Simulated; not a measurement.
# YVO4: one candidate structure

Where does YVO4 go from the start given, structure reported for this formula (I4_1/amd, No. 141)?

Method: DFT PBE, scalar-relativistic, plane waves, PAW.

1 further run of the same task is left out (it didn't finish).

## Step 1: The structure to begin with

It takes space group I4_1/amd (No. 141, tetragonal). The conventional cell has a = 7.118 Å, b = 7.118 Å, c = 6.289 Å, α = 90.00°, β = 90.00°, γ = 90.00°. Y (site symmetry -4m2) has 8 O at 2.30 to 2.43 Å in its first shell of neighbours. Around V (site symmetry -4m2) lie 4 O at 1.71 Å. O (site symmetry m) is surrounded by 1 V at 1.71 Å and 2 Y at 2.30 to 2.43 Å.

Coordinates:

```
CELL_PARAMETERS angstrom
-3.55915 3.55915 3.14465
3.55915 -3.55915 3.14465
3.55915 3.55915 -3.14465
ATOMIC_POSITIONS crystal
Y 0.75000 0.25000 0.50000
Y 0.00000 0.00000 0.00000
V 0.50000 0.50000 0.00000
V 0.25000 0.75000 0.50000
O 0.51000 0.32580 0.18420
O 0.07580 0.39160 0.31580
O 0.14160 0.32580 0.81580
O 0.07580 0.76000 0.68420
O 0.24000 0.92420 0.31580
O 0.67420 0.49000 0.81580
O 0.60840 0.92420 0.68420
O 0.67420 0.85840 0.18420
```

## Step 2: Probe: one point at the start

The input, input.yaml:

```yaml
crystal:
  lattice:
    - [-3.55915, 3.55915, 3.14465]
    - [3.55915, -3.55915, 3.14465]
    - [3.55915, 3.55915, -3.14465]
  atoms:
    - { symbol: "Y", position: [0.75, 0.25, 0.5] }
    - { symbol: "Y", position: [0.0, 0.0, 0.0] }
    - { symbol: V, position: [0.5, 0.5, 0.0], spin: 2.0 }
    - { symbol: V, position: [0.25, 0.75, 0.5], spin: 2.0 }
    - { symbol: O, position: [0.51, 0.3258, 0.1842] }
    - { symbol: O, position: [0.0758, 0.3916, 0.3158] }
    - { symbol: O, position: [0.1416, 0.3258, 0.8158] }
    - { symbol: O, position: [0.0758, 0.76, 0.6842] }
    - { symbol: O, position: [0.24, 0.9242, 0.3158] }
    - { symbol: O, position: [0.6742, 0.49, 0.8158] }
    - { symbol: O, position: [0.6084, 0.9242, 0.6842] }
    - { symbol: O, position: [0.6742, 0.8584, 0.1842] }
basis:
  ecutwfc: 420
kpoints:
  mp_grid: { grid: [4, 4, 4] }
hamiltonian:
  xc: pbe
scf:
  occupations: { method: gaussian, width: 0.1 }
  lower_state_search: "off"
output:
  forces: true
  stress: true
  eigenvalues: true
  populations: true
magnetization:
  spin_polarized: true
```

Launch:

```
dft run input.yaml --threads 1 --pin off --max-ram 2560MiB --backend cpu --events-out ev --progress --plain --runs-dir out
```

The log of the run, cut to the lines that bear on the results:

```text
[...]
SCF converged after 15 iterations
Magnetization: 0.0000 μB (48.0000 up, 48.0000 down)
Absolute magnetization: 0.0000 μB (∫|ρ↑−ρ↓|, with the PAW one-centre terms)
Spin contamination: 0.0000 ħ² per cell (⟨S²⟩ above its minimum at these occupations)
[...]
Free energy (F): -18078.437007 eV
[...]
E sigma→0 (E₀):  -18078.437007 eV
Fermi energy:    7.785439 eV
[...]
--- Forces (eV/Å), atoms counted from 1 ---
  atom   1  Y      0.00000000    -0.00000000     0.00000000
  atom   2  Y      0.00000000    -0.00000000     0.00000000
  atom   3  V      0.00000000    -0.00000000     0.00000000
  atom   4  V      0.00000000    -0.00000000     0.00000000
  atom   5  O     -0.00000000     0.20262789    -0.10220250
  atom   6  O     -0.20262789     0.00000000    -0.10220250
  atom   7  O     -0.00000000    -0.20262789    -0.10220250
  atom   8  O      0.20262789     0.00000000    -0.10220250
[...]
--- Stress (GPa, compression-positive) ---
        3.803312      -0.000000       0.000000
       -0.000000       3.803312      -0.000000
       -0.000000      -0.000000       3.387254
  P = ⅓ Tr σ = 3.6646 GPa (36.646 kbar)
--- Band table (eV; the first three rows and the last of 26) ---
[...]
--- Löwdin populations: 12 sites ---
  site symbol       q [e]    m [muB]
     0      Y      9.8141    -0.0000
     1      Y      9.8141    -0.0000
     2      V     11.6447     0.0000
     3      V     11.6447     0.0000
     4      O      6.5956     0.0000
     5      O      6.5956     0.0000
     6      O      6.5956     0.0000
     7      O      6.5956     0.0000
     8      O      6.5956     0.0000
     9      O      6.5956     0.0000
    10      O      6.5956     0.0000
    11      O      6.5956     0.0000
  spilling = 0.003310 (of n_electrons = 96.000000)
```

Run time: 52 s. Hardware: 1 thread of Arm Neoverse N1, shared host; peak memory 0.56 GiB.

Per atom:

| atom | Löwdin electrons |
| --- | --- |
| Y1 | 9.81 |
| Y2 | 9.81 |
| V3 | 11.64 |
| V4 | 11.64 |
| O5 | 6.60 |
| O6 | 6.60 |
| O7 | 6.60 |
| O8 | 6.60 |
| O9 | 6.60 |
| O10 | 6.60 |
| O11 | 6.60 |
| O12 | 6.60 |

The Löwdin counts miss 0.32 of the 96 electrons, which the atomic orbitals do not span, so they are no charges.

From the probe: pressure 3.7 GPa, largest force 0.23 eV/Å, gap on this mesh 2.96 eV. The gap decides the next run's mesh: 6×6×6 points and a smearing of 0.02 eV.

(Part 1 of 2 ends here.)
